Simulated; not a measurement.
# LiF: a listed cell, distorted in several ways, part 2 of 2

Aim: see how energy, forces, stress and gap of LiF answer to moves of single atoms, random distortions, swapped elements, distortions that keep the symmetry. Nothing is relaxed unless a step says so.

DFT PBEsol, scalar-relativistic, plane waves, PAW.

## 6. One element swapped, cell strained: F → Br

input.yaml reads:

```yaml
crystal:
  lattice:
    - [0.0, 2.4067600032, 2.4067600032]
    - [2.4067600032, 0.0, 2.4067600032]
    - [2.4067600032, 2.4067600032, 0.0]
  atoms:
    - { symbol: Li, position: [0.0, 0.0, 0.0] }
    - { symbol: Br, position: [0.5, 0.5, 0.5] }
basis:
  ecutwfc: 420
kpoints:
  mp_grid: { grid: [8, 8, 8] }
hamiltonian:
  xc: pbesol
scf:
  occupations: { method: gaussian, width: 0.02 }
output:
  forces: true
  stress: true
  eigenvalues: true
```

Command:

```bash
$ dft run input.yaml --threads 1 --pin off --max-ram 1331MiB --backend cpu --events-out ev --progress --plain --runs-dir out
```

The log of the run:

```text
Warning: RAYON_NUM_THREADS=1 ignored (pool sized by the plan → 1); use --threads N
Engine: dft, x86_64-unknown-linux-gnu
Pseudopotentials: kind: paw
Pseudopotential: Li, paw, valence charge 3, recommended cutoff 420 eV (normal), Li.paw
Pseudopotential: Br, paw, valence charge 7, recommended cutoff 420 eV (normal), Br.paw
Functional definition: PBEsol
  exchange = pbesol_x
  correlation = pbesol_c
Crystal: 2 atoms, lattice volume = 27.882 Å³
Basis set: ecut = 420 eV, 537 PW (Γ), exchange–correlation on 48×48×48 points (8 copies of the dense FFT grid, shifted against one another)
Bands: 9, of which v1, the nominal top of the filled ones, is band 5 counted from 1 (4 counted from 0)
Symmetry: 48 space group operations
Space group: Fm-3m (ITA 225), of the structure as read, at distance tolerance 3.0e-5 Å
k-points: 29 of 512
Non-local potential: Li, projectors of the file, l = 0: 3, l = 1: 2, l = 2: 1
Non-local potential: Br, projectors of the file, l = 0: 2, l = 1: 2, l = 2: 2
PAW form: soft (Blöchl's): semilocal exchange-correlation on the pseudo side does not see the compensation charge
PAW frozen core: Br, regenerated for the run's functional, and the local potential with it (the file was generated under x = pbe(κ = 0.804, μ = 0.2195149727645171), c = pbe(β = 0.06672455060314922))
PAW one-centre angular grid: Li, 110 points (default); XC on 64 Gauss nodes
PAW one-centre angular grid: Br, 110 points (default); XC on 64 Gauss nodes
Initial density: superposition of atomic densities (neutral atoms: chi_scale 0, normalization atom), corrected by the library's trained network
Initial wavefunctions: pseudopotential atomic-orbital guess
Functional: x = pbesol(κ = 0.804, μ = 0.12345679012345678), c = pbesol(β = 0.046)
SCF iter   1: F=—  HF=-2942.004698 eV  |F-HF|=—  |Δ(HF+E_count)|=         —  Δρ=2.85e-3  dr2=1.62e-3  ethr=1.77e-3  ⟨swp⟩=6.4  Hψ=1964  notcnv=0
preconditioner: auto → none  [insulator: Δε(μ)=5.554 eV  Ē_g=14.961 eV  σ=0.020 eV  W_gap=1.00  n_scr=8 (ndim 8)  ℏωp=19.9 eV  f_vac=0.000  D(μ)=0.00/eV (n_scr^D=0)  ε∞_Penn≈2.8]
SCF iter   2: F=—  HF=-2942.003651 eV  |F-HF|=—  |Δ(HF+E_count)|=   1.05e-3  Δρ=1.43e-3  dr2=4.35e-4  ethr=1.62e-5  ⟨swp⟩=2.6  Hψ=758  notcnv=0
SCF iter   3: F=—  HF=-2942.003572 eV  |F-HF|=—  |Δ(HF+E_count)|=   7.87e-5  Δρ=4.49e-4  dr2=7.05e-5  ethr=4.35e-6  ⟨swp⟩=2.0  Hψ=455  notcnv=0
SCF iter   4: F=—  HF=-2942.003548 eV  |F-HF|=—  |Δ(HF+E_count)|=   2.44e-5  Δρ=1.73e-4  dr2=8.13e-6  ethr=7.05e-7  ⟨swp⟩=2.2  Hψ=366  notcnv=0
SCF iter   5: F=—  HF=-2942.003545 eV  |F-HF|=—  |Δ(HF+E_count)|=   3.04e-6  Δρ=3.90e-5  dr2=6.33e-7  ethr=8.13e-8  ⟨swp⟩=2.0  Hψ=371  notcnv=0
SCF iter   6: F=-2942.003544 eV  HF=-2942.003544 eV  |F-HF|=4.74e-8  |Δ(HF+E_count)|=   1.99e-7  Δρ=1.28e-5  dr2=6.73e-8  ethr=1.00e-9  ⟨swp⟩=5.7  Hψ=1267  notcnv=0
SCF 1 converged in 6 iterations: F = -2942.003544 eV  dr2 = 6.73e-8
SCF converged after 6 iterations
Free energy (F): -2942.003544 eV
Harris-Foulkes:  -2942.003544 eV  (|F-HF|=4.74e-8)
Internal energy: -2942.003544 eV  (E = F + TS)
E sigma→0 (E₀):  -2942.003544 eV
Fermi energy:    9.203933 eV
--- Per-component energies (eV) ---
  E_band       = -66.341772
  E_kinetic    = 162.476681
  E_local      = -235.684580  (includes V_loc(G=0)·N_el)
  E_nonlocal   = 38.750665
  E_hartree    = 56.999876
  E_xc         = -275.920582
  E_vxc        = -122.499911  (∫ρ·V_xc dr)
  E_paw        = -2222.506377  (= ΣΔE_a)
  E_vpaw       = -23.386774  (= ΣTr[D̂ρ^β])
  E_aug_tail   = 0.000002  (compensation charges beyond the density's cutoff)
  E_ewald      = -466.211499
  E_core_change = 0.092270  (= ΣΔE_core)
  E_smearing   = -0.000000  (= −TS)
  E_closure    = -0.000000  (closes the sum)
  Σ components = -2942.003544   (vs F -2942.003544, Δ=0.00e0)
--- Forces (eV/Å), atoms counted from 1 ---
  atom   1  Li    -0.00000000     0.00000000    -0.00000000
  atom   2  Br     0.00000000    -0.00000000     0.00000000
  max |Σ_I F_I| component: 1.07e-30 eV/Å
--- Stress (GPa, compression-positive) ---
       21.850058      -0.000000      -0.000000
        0.000000      21.850058       0.000000
        0.000000       0.000000      21.850058
  P = ⅓ Tr σ = 21.8501 GPa (218.501 kbar)
--- Band table (eV; the first three rows and the last of 29) ---
  k-point 0: bands = ["-37.1938", "-8.9882", "6.4099", "6.4099", "6.4099", "13.6499", "16.9090", "16.9090", "16.9090"]
  k-point 1: bands = ["-37.1924", "-8.8466", "5.4062", "6.3204", "6.3204", "13.9848", "16.4822", "16.9865", "16.9865"]
  k-point 2: bands = ["-37.1891", "-8.4700", "3.5146", "6.1265", "6.1265", "13.1632", "15.6747", "15.6747", "18.1259"]
  k-point 28: bands = ["-37.1813", "-7.2505", "2.2652", "2.2652", "4.2670", "15.5207", "15.7881", "16.7311", "16.7311"]
```

Wall time 0.43 s (1 thread of an x86-64 CPU, shared host); peak memory 0.29 GiB.

## 7. A single atom displaced

Against the listed cell: atom 1 (Li) moved by 0.23 Å.

input.yaml reads:

```yaml
crystal:
  lattice:
    - [0.0, 2.014, 2.014]
    - [2.014, 0.0, 2.014]
    - [2.014, 2.014, 0.0]
  atoms:
    - { symbol: Li, position: [0.0558589871, -0.0558589871, 0.0558589871] }
    - { symbol: F, position: [0.5, 0.5, 0.5] }
basis:
  ecutwfc: 420
kpoints:
  mp_grid: { grid: [10, 10, 10] }
hamiltonian:
  xc: pbesol
scf:
  occupations: { method: gaussian, width: 0.02 }
output:
  forces: true
  stress: true
  eigenvalues: true
```

Command:

```bash
$ dft run input.yaml --threads 1 --pin off --max-ram 1331MiB --backend cpu --events-out ev --progress --plain --runs-dir out
```

The log of the run:

```text
Warning: RAYON_NUM_THREADS=1 ignored (pool sized by the plan → 1); use --threads N
[... 7 set-up lines as earlier in the session ...]
Crystal: 2 atoms, lattice volume = 16.338 Å³
Basis set: ecut = 420 eV, 331 PW (Γ), exchange–correlation on 40×40×40 points (8 copies of the dense FFT grid, shifted against one another)
Bands: 9, of which v1, the nominal top of the filled ones, is band 5 counted from 1 (4 counted from 0)
Symmetry: 8 space group operations
Space group: I4mm (ITA 107), of the structure as read, at distance tolerance 2.5e-5 Å
k-points: 102 of 1000 (time reversal used)
[... 9 set-up lines as earlier in the session ...]
SCF iter   1: F=—  HF=-1006.514158 eV  |F-HF|=—  |Δ(HF+E_count)|=         —  Δρ=1.49e-2  dr2=2.22e-2  ethr=1.77e-3  ⟨swp⟩=5.8  Hψ=5772  notcnv=0
preconditioner: auto → none  [insulator: Δε(μ)=8.689 eV  Ē_g=22.440 eV  σ=0.020 eV  W_gap=1.00  n_scr=0 (ndim 8)  ℏωp=26.0 eV  f_vac=0.000  D(μ)=0.00/eV (n_scr^D=0)  ε∞_Penn≈2.3]
SCF iter   2: F=—  HF=-1006.507129 eV  |F-HF|=—  |Δ(HF+E_count)|=   7.03e-3  Δρ=5.63e-3  dr2=2.44e-3  ethr=2.22e-4  ⟨swp⟩=2.8  Hψ=2517  notcnv=0
SCF iter   3: F=—  HF=-1006.506242 eV  |F-HF|=—  |Δ(HF+E_count)|=   8.87e-4  Δρ=7.92e-4  dr2=4.70e-5  ethr=2.44e-5  ⟨swp⟩=2.5  Hψ=1653  notcnv=0
SCF iter   4: F=—  HF=-1006.506218 eV  |F-HF|=—  |Δ(HF+E_count)|=   2.42e-5  Δρ=1.33e-4  dr2=8.54e-7  ethr=4.70e-7  ⟨swp⟩=2.9  Hψ=1449  notcnv=0
iter 5 did not close the SCF: its close was put off for the readings that it lacked (scf_convergence_deferred on its scf_iter line)
SCF iter   5: F=-1006.506218 eV  HF=-1006.506218 eV  |F-HF|=5.79e-8  |Δ(HF+E_count)|=   1.73e-7  Δρ=2.72e-5  dr2=9.07e-8  ethr=8.54e-9  ⟨swp⟩=2.1  Hψ=1288  notcnv=0
SCF iter   6: F=-1006.506218 eV  HF=-1006.506218 eV  |F-HF|=9.10e-10  |Δ(HF+E_count)|=   1.43e-8  Δρ=3.73e-6  dr2=1.61e-9  ethr=9.07e-10  ⟨swp⟩=2.0  Hψ=2779  notcnv=0
SCF 1 converged in 6 iterations: F = -1006.506218 eV  dr2 = 1.61e-9
SCF converged after 6 iterations
Free energy (F): -1006.506218 eV
Harris-Foulkes:  -1006.506218 eV  (|F-HF|=9.10e-10)
Internal energy: -1006.506218 eV  (E = F + TS)
E sigma→0 (E₀):  -1006.506218 eV
Fermi energy:    5.315878 eV
--- Per-component energies (eV) ---
  E_band       = -117.328128
  E_kinetic    = 230.103433
  E_local      = -643.327607  (includes V_loc(G=0)·N_el)
  E_nonlocal   = 40.886987
  E_hartree    = 224.729807
  E_xc         = -90.336927
  E_vxc        = -116.634675  (∫ρ·V_xc dr)
  E_paw        = -213.517664  (= ΣΔE_a)
  E_vpaw       = -77.819152  (= ΣTr[D̂ρ^β])
  E_aug_tail   = 0.002165  (compensation charges beyond the density's cutoff)
  E_ewald      = -555.088855
  E_core_change = 0.042443  (= ΣΔE_core)
  E_smearing   = -0.000000  (= −TS)
  E_closure    = -0.000000  (closes the sum)
  Σ components = -1006.506218   (vs F -1006.506218, Δ=0.00e0)
--- Forces (eV/Å), atoms counted from 1 ---
  atom   1  Li     0.00000000    -0.53954405     0.00000000
  atom   2  F      0.00000000     0.53953129     0.00000000
  max |Σ_I F_I| component: 1.28e-5 eV/Å
--- Stress (GPa, compression-positive) ---
       -1.441076       0.000000       0.000000
        0.000000       6.323517       0.000000
        0.000000       0.000000      -1.441076
  P = ⅓ Tr σ = 1.1471 GPa (11.471 kbar)
--- Band table (eV; the first three rows and the last of 102) ---
  k-point 0: bands = ["-39.2684", "-18.9704", "0.8096", "0.8948", "0.8948", "9.7369", "23.5235", "23.5235", "25.0853"]
  k-point 1: bands = ["-39.2621", "-18.9328", "0.5620", "0.8263", "0.8703", "10.0315", "21.8084", "23.0194", "23.8151"]
  k-point 2: bands = ["-39.2458", "-18.8321", "-0.1268", "0.7535", "0.8077", "10.6956", "19.4842", "21.8797", "22.3283"]
  k-point 101: bands = ["-39.1837", "-18.3123", "-2.1095", "-0.1286", "-0.1286", "15.1647", "17.1180", "18.6922", "21.0399"]
```

It took 0.83 s on 1 thread of an x86-64 CPU, shared host; peak memory 0.3 GiB.

## 8. One element swapped: F → Br, first probe

The change: Br takes all sites of F, and lengths are scaled by 1.204 as a first guess of the size; strain xx, yy, zz, yz, xz, xy = -0.2, -0.2, -0.2, +0.0, +0.0, +0.0 %.

input.yaml reads:

```yaml
crystal:
  lattice:
    - [0.0, 2.421240293, 2.421240293]
    - [2.421240293, 0.0, 2.421240293]
    - [2.421240293, 2.421240293, 0.0]
  atoms:
    - { symbol: Li, position: [0.0, 0.0, 0.0] }
    - { symbol: Br, position: [0.5, 0.5, 0.5] }
basis:
  ecutwfc: 420
kpoints:
  mp_grid: { grid: [6, 6, 6] }
hamiltonian:
  xc: pbesol
scf:
  occupations: { method: gaussian, width: 0.1 }
output:
  forces: true
  stress: true
  eigenvalues: true
```

Command:

```bash
$ dft run input.yaml --threads 1 --pin off --max-ram 1331MiB --backend cpu --events-out ev --progress --plain --runs-dir out
```

The log of the run:

```text
[... 31 lines left out ...]
SCF 1 converged in 7 iterations: F = -2942.067548 eV  dr2 = 1.76e-9
SCF converged after 7 iterations
Free energy (F): -2942.067548 eV
Harris-Foulkes:  -2942.067548 eV  (|F-HF|=1.20e-9)
Internal energy: -2942.067548 eV  (E = F + TS)
E sigma→0 (E₀):  -2942.067548 eV
Fermi energy:    8.951921 eV
--- Per-component energies (eV) ---
  E_band       = -68.223645
  E_kinetic    = 162.055583
  E_local      = -239.141319  (includes V_loc(G=0)·N_el)
  E_nonlocal   = 38.665818
  E_hartree    = 57.925448
  E_xc         = -275.743930
  E_vxc        = -122.271639  (∫ρ·V_xc dr)
  E_paw        = -2222.498135  (= ΣΔE_a)
  E_vpaw       = -23.383399  (= ΣTr[D̂ρ^β])
  E_aug_tail   = 0.000025  (compensation charges beyond the density's cutoff)
  E_ewald      = -463.423309
  E_core_change = 0.092270  (= ΣΔE_core)
  E_smearing   = -0.000000  (= −TS)
  E_closure    = 0.000000  (closes the sum)
  Σ components = -2942.067548   (vs F -2942.067548, Δ=0.00e0)
--- Forces (eV/Å), atoms counted from 1 ---
  atom   1  Li    -0.00000000    -0.00000000     0.00000000
  atom   2  Br     0.00000000    -0.00000000     0.00000000
  max |Σ_I F_I| component: 9.08e-31 eV/Å
--- Stress (GPa, compression-positive) ---
       19.979258      -0.000000       0.000000
        0.000000      19.979258      -0.000000
       -0.000000       0.000000      19.979258
  P = ⅓ Tr σ = 19.9793 GPa (199.793 kbar)
--- Band table (eV; the first three rows and the last of 16) ---
  k-point 0: bands = ["-37.4197", "-9.1181", "6.1645", "6.1645", "6.1645", "13.2534", "16.6698", "16.6698", "16.6698"]
  k-point 1: bands = ["-37.4175", "-8.8788", "4.5862", "6.0199", "6.0199", "13.5084", "16.4031", "16.4031", "16.4793"]
  k-point 2: bands = ["-37.4132", "-8.3219", "2.2271", "5.7718", "5.7718", "12.2726", "14.6347", "14.6347", "19.4080"]
  k-point 15: bands = ["-37.4083", "-7.4397", "1.4886", "2.9218", "4.0535", "13.9459", "14.3207", "17.2953", "18.7293"]
```

Run time: 0.36 s. Hardware: 1 thread of an x86-64 CPU, shared host; peak memory 0.28 GiB.

## 9. Substitution of an element: F → Br

Changes to input.yaml since step 8:

```diff
@@ -11,3 +11,3 @@
 kpoints:
-  mp_grid: { grid: [6, 6, 6] }
+  mp_grid: { grid: [8, 8, 8] }
 hamiltonian:
@@ -15,3 +15,3 @@
 scf:
-  occupations: { method: gaussian, width: 0.1 }
+  occupations: { method: gaussian, width: 0.02 }
 output:
```

Command:

```bash
$ dft run input.yaml --threads 1 --pin off --max-ram 1331MiB --backend cpu --events-out ev --progress --plain --runs-dir out
```

The log of the run:

```text
Warning: RAYON_NUM_THREADS=1 ignored (pool sized by the plan → 1); use --threads N
[... 7 set-up lines as earlier in the session ...]
Crystal: 2 atoms, lattice volume = 28.389 Å³
Basis set: ecut = 420 eV, 537 PW (Γ), exchange–correlation on 48×48×48 points (8 copies of the dense FFT grid, shifted against one another)
Bands: 9, of which v1, the nominal top of the filled ones, is band 5 counted from 1 (4 counted from 0)
[... 1 set-up line as earlier in the session ...]
Space group: Fm-3m (ITA 225), of the structure as read, at distance tolerance 3.1e-5 Å
k-points: 29 of 512
[... 9 set-up lines as earlier in the session ...]
SCF iter   1: F=—  HF=-2942.070843 eV  |F-HF|=—  |Δ(HF+E_count)|=         —  Δρ=2.68e-3  dr2=1.40e-3  ethr=1.77e-3  ⟨swp⟩=6.4  Hψ=1973  notcnv=0
preconditioner: auto → none  [insulator: Δε(μ)=5.552 eV  Ē_g=14.855 eV  σ=0.020 eV  W_gap=1.00  n_scr=8 (ndim 8)  ℏωp=19.7 eV  f_vac=0.000  D(μ)=0.00/eV (n_scr^D=0)  ε∞_Penn≈2.8]
SCF iter   2: F=—  HF=-2942.069643 eV  |F-HF|=—  |Δ(HF+E_count)|=   1.20e-3  Δρ=1.48e-3  dr2=5.40e-4  ethr=1.40e-5  ⟨swp⟩=2.3  Hψ=744  notcnv=0
SCF iter   3: F=—  HF=-2942.069605 eV  |F-HF|=—  |Δ(HF+E_count)|=   3.82e-5  Δρ=7.75e-4  dr2=2.35e-4  ethr=5.40e-6  ⟨swp⟩=2.0  Hψ=507  notcnv=0
SCF iter   4: F=—  HF=-2942.069519 eV  |F-HF|=—  |Δ(HF+E_count)|=   8.62e-5  Δρ=2.87e-4  dr2=2.90e-5  ethr=2.35e-6  ⟨swp⟩=2.0  Hψ=365  notcnv=0
SCF iter   5: F=—  HF=-2942.069511 eV  |F-HF|=—  |Δ(HF+E_count)|=   8.13e-6  Δρ=5.86e-5  dr2=1.48e-6  ethr=2.90e-7  ⟨swp⟩=2.0  Hψ=370  notcnv=0
SCF iter   6: F=—  HF=-2942.069510 eV  |F-HF|=—  |Δ(HF+E_count)|=   4.48e-7  Δρ=1.87e-5  dr2=1.50e-7  ethr=1.48e-8  ⟨swp⟩=2.3  Hψ=368  notcnv=0
SCF iter   7: F=-2942.069510 eV  HF=-2942.069510 eV  |F-HF|=9.87e-10  |Δ(HF+E_count)|=   5.35e-8  Δρ=1.94e-6  dr2=1.55e-9  ethr=1.00e-9  ⟨swp⟩=5.1  Hψ=868  notcnv=0
SCF 1 converged in 7 iterations: F = -2942.069510 eV  dr2 = 1.55e-9
SCF converged after 7 iterations
Free energy (F): -2942.069510 eV
Harris-Foulkes:  -2942.069510 eV  (|F-HF|=9.87e-10)
Internal energy: -2942.069510 eV  (E = F + TS)
E sigma→0 (E₀):  -2942.069510 eV
Fermi energy:    8.954799 eV
--- Per-component energies (eV) ---
  E_band       = -68.233188
  E_kinetic    = 162.037204
  E_local      = -239.120561  (includes V_loc(G=0)·N_el)
  E_nonlocal   = 38.665032
  E_hartree    = 57.916519
  E_xc         = -275.736713
  E_vxc        = -122.263206  (∫ρ·V_xc dr)
  E_paw        = -2222.499977  (= ΣΔE_a)
  E_vpaw       = -23.385078  (= ΣTr[D̂ρ^β])
  E_aug_tail   = 0.000025  (compensation charges beyond the density's cutoff)
  E_ewald      = -463.423309
  E_core_change = 0.092270  (= ΣΔE_core)
  E_smearing   = -0.000000  (= −TS)
  E_closure    = 0.000000  (closes the sum)
  Σ components = -2942.069510   (vs F -2942.069510, Δ=0.00e0)
--- Forces (eV/Å), atoms counted from 1 ---
  atom   1  Li    -0.00000000     0.00000000     0.00000000
  atom   2  Br     0.00000000    -0.00000000     0.00000000
  max |Σ_I F_I| component: 6.25e-31 eV/Å
--- Stress (GPa, compression-positive) ---
       19.932975       0.000000      -0.000000
       -0.000000      19.932975       0.000000
       -0.000000       0.000000      19.932975
  P = ⅓ Tr σ = 19.9330 GPa (199.330 kbar)
--- Band table (eV; the first three rows and the last of 29) ---
  k-point 0: bands = ["-37.4183", "-9.1196", "6.1631", "6.1631", "6.1631", "13.2525", "16.6693", "16.6693", "16.6693"]
  k-point 1: bands = ["-37.4171", "-8.9821", "5.1808", "6.0765", "6.0765", "13.6210", "16.2084", "16.7360", "16.7360"]
  k-point 2: bands = ["-37.4140", "-8.6172", "3.3315", "5.8883", "5.8883", "12.8851", "15.4345", "15.4345", "17.7650"]
  k-point 28: bands = ["-37.4069", "-7.4478", "2.1315", "2.1315", "4.0755", "15.2531", "15.4725", "16.4478", "16.4478"]
```

Run time: 0.44 s. Hardware: 1 thread of an x86-64 CPU, shared host; peak memory 0.29 GiB.

## 10. A change within the space group

The change: strain xx, yy, zz, yz, xz, xy = +0.4, +0.4, +0.4, +0.0, +0.0, +0.0 %.

input.yaml reads:

```yaml
crystal:
  lattice:
    - [0.0, 2.02191502, 2.02191502]
    - [2.02191502, 0.0, 2.02191502]
    - [2.02191502, 2.02191502, 0.0]
  atoms:
    - { symbol: Li, position: [0.0, 0.0, 0.0] }
    - { symbol: F, position: [0.5, 0.5, 0.5] }
basis:
  ecutwfc: 420
kpoints:
  mp_grid: { grid: [10, 10, 10] }
hamiltonian:
  xc: pbesol
scf:
  occupations: { method: gaussian, width: 0.02 }
output:
  forces: true
  stress: true
  eigenvalues: true
  populations: true
```

Command:

```bash
$ dft run input.yaml --threads 1 --pin off --max-ram 1331MiB --backend cpu --events-out ev --progress --plain --runs-dir out
```

The log of the run:

```text
Warning: RAYON_NUM_THREADS=1 ignored (pool sized by the plan → 1); use --threads N
[... 7 set-up lines as earlier in the session ...]
Crystal: 2 atoms, lattice volume = 16.532 Å³
Basis set: ecut = 420 eV, 331 PW (Γ), exchange–correlation on 40×40×40 points (8 copies of the dense FFT grid, shifted against one another)
Bands: 9, of which v1, the nominal top of the filled ones, is band 5 counted from 1 (4 counted from 0)
[... 1 set-up line as earlier in the session ...]
Space group: Fm-3m (ITA 225), of the structure as read, at distance tolerance 2.5e-5 Å
k-points: 47 of 1000
[... 9 set-up lines as earlier in the session ...]
SCF iter   1: F=—  HF=-1006.561845 eV  |F-HF|=—  |Δ(HF+E_count)|=         —  Δρ=1.38e-2  dr2=1.92e-2  ethr=1.77e-3  ⟨swp⟩=5.7  Hψ=2644  notcnv=0
preconditioner: auto → none  [insulator: Δε(μ)=8.669 eV  Ē_g=22.248 eV  σ=0.020 eV  W_gap=1.00  n_scr=0 (ndim 8)  ℏωp=25.8 eV  f_vac=0.000  D(μ)=0.00/eV (n_scr^D=0)  ε∞_Penn≈2.3]
SCF iter   2: F=—  HF=-1006.554757 eV  |F-HF|=—  |Δ(HF+E_count)|=   7.09e-3  Δρ=4.63e-3  dr2=1.62e-3  ethr=1.92e-4  ⟨swp⟩=2.8  Hψ=1163  notcnv=0
SCF iter   3: F=—  HF=-1006.554147 eV  |F-HF|=—  |Δ(HF+E_count)|=   6.10e-4  Δρ=7.62e-4  dr2=5.54e-5  ethr=1.62e-5  ⟨swp⟩=2.5  Hψ=765  notcnv=0
SCF iter   4: F=—  HF=-1006.554129 eV  |F-HF|=—  |Δ(HF+E_count)|=   1.88e-5  Δρ=2.29e-4  dr2=3.33e-6  ethr=5.54e-7  ⟨swp⟩=2.0  Hψ=658  notcnv=0
SCF iter   5: F=—  HF=-1006.554128 eV  |F-HF|=—  |Δ(HF+E_count)|=   7.62e-7  Δρ=3.40e-5  dr2=1.54e-7  ethr=3.33e-8  ⟨swp⟩=2.4  Hψ=610  notcnv=0
SCF iter   6: F=-1006.554128 eV  HF=-1006.554128 eV  |F-HF|=1.82e-9  |Δ(HF+E_count)|=   1.80e-8  Δρ=4.95e-6  dr2=3.36e-9  ethr=1.00e-9  ⟨swp⟩=3.5  Hψ=1380  notcnv=0
SCF 1 converged in 6 iterations: F = -1006.554128 eV  dr2 = 3.36e-9
SCF converged after 6 iterations
Free energy (F): -1006.554128 eV
Harris-Foulkes:  -1006.554128 eV  (|F-HF|=1.82e-9)
Internal energy: -1006.554128 eV  (E = F + TS)
E sigma→0 (E₀):  -1006.554128 eV
Fermi energy:    5.216679 eV
--- Per-component energies (eV) ---
  E_band       = -118.010292
  E_kinetic    = 229.621148
  E_local      = -642.574456  (includes V_loc(G=0)·N_el)
  E_nonlocal   = 40.784381
  E_hartree    = 224.194321
  E_xc         = -90.237266
  E_vxc        = -116.499524  (∫ρ·V_xc dr)
  E_paw        = -213.438139  (= ΣΔE_a)
  E_vpaw       = -77.734294  (= ΣTr[D̂ρ^β])
  E_aug_tail   = 0.002178  (compensation charges beyond the density's cutoff)
  E_ewald      = -554.948738
  E_core_change = 0.042443  (= ΣΔE_core)
  E_smearing   = -0.000000  (= −TS)
  E_closure    = 0.000000  (closes the sum)
  Σ components = -1006.554128   (vs F -1006.554128, Δ=0.00e0)
--- Forces (eV/Å), atoms counted from 1 ---
  atom   1  Li    -0.00000000     0.00000000    -0.00000000
  atom   2  F      0.00000000     0.00000000     0.00000000
  max |Σ_I F_I| component: 2.80e-29 eV/Å
--- Stress (GPa, compression-positive) ---
       -1.836162      -0.000000       0.000000
       -0.000000      -1.836162      -0.000000
        0.000000      -0.000000      -1.836162
  P = ⅓ Tr σ = -1.8362 GPa (-18.362 kbar)
--- Band table (eV; the first three rows and the last of 47) ---
  k-point 0: bands = ["-39.4277", "-19.0169", "0.8095", "0.8095", "0.8095", "9.6238", "24.5288", "24.5288", "24.5288"]
  k-point 1: bands = ["-39.4220", "-18.9786", "0.5199", "0.7868", "0.7868", "9.9188", "21.7887", "23.2616", "23.2616"]
  k-point 2: bands = ["-39.4069", "-18.8759", "-0.1718", "0.7287", "0.7287", "10.5757", "19.3186", "21.7872", "21.7872"]
  k-point 46: bands = ["-39.3511", "-18.3485", "-1.5677", "-0.9504", "-0.0032", "15.4565", "15.7712", "18.0084", "19.8701"]
--- Löwdin populations: 2 sites ---
  site symbol       q [e]
     0     Li      2.2237
     1      F      7.7162
  spilling = 0.006012 (of n_electrons = 10.000000)
```

Wall time 0.59 s (1 thread of an x86-64 CPU, shared host); peak memory 0.28 GiB.

Site by site:

```tsv
atom	Löwdin electrons
Li1	2.22
F2	7.72
```

## 11. Results

This closing draws on all 2 parts.

| step | case | energy (meV/atom) | pressure (GPa) | largest force (eV/Å) | gap on the mesh (eV) |
| --- | --- | --- | --- | --- | --- |
| 3 | substitution of an element, cell strained: F → Cl | n/a | 6.5 | 0.00 | 6.69 |
| 4 | random moves and strain, cell strained | +0.0 | 10.1 | 0.61 | 9.79 |
| 6 | one element swapped, cell strained: F → Br | n/a | 21.9 | 0.00 | 5.57 |
| 7 | a single atom displaced | -17.7 | 1.1 | 0.54 | 8.84 |
| 9 | substitution of an element: F → Br | n/a | 19.9 | 0.00 | 5.57 |
| 10 | a change within the space group | -41.6 | -1.8 | 0.00 | 8.81 |

Energies are counted from step 4, with the smearing taken to zero. Other atoms or functionals have another zero of energy (n/a). 

In words: Among the distorted cells of the listed formula and level the largest force, 0.61 eV/Å, comes in step 4, shared by 2 atoms. Among the distorted cells of the listed formula and level the gap runs from 8.81 eV to 9.79 eV.

These are semilocal Kohn-Sham gaps, which aren't the measured quantity. Such gaps usually fall short of the measured ones.
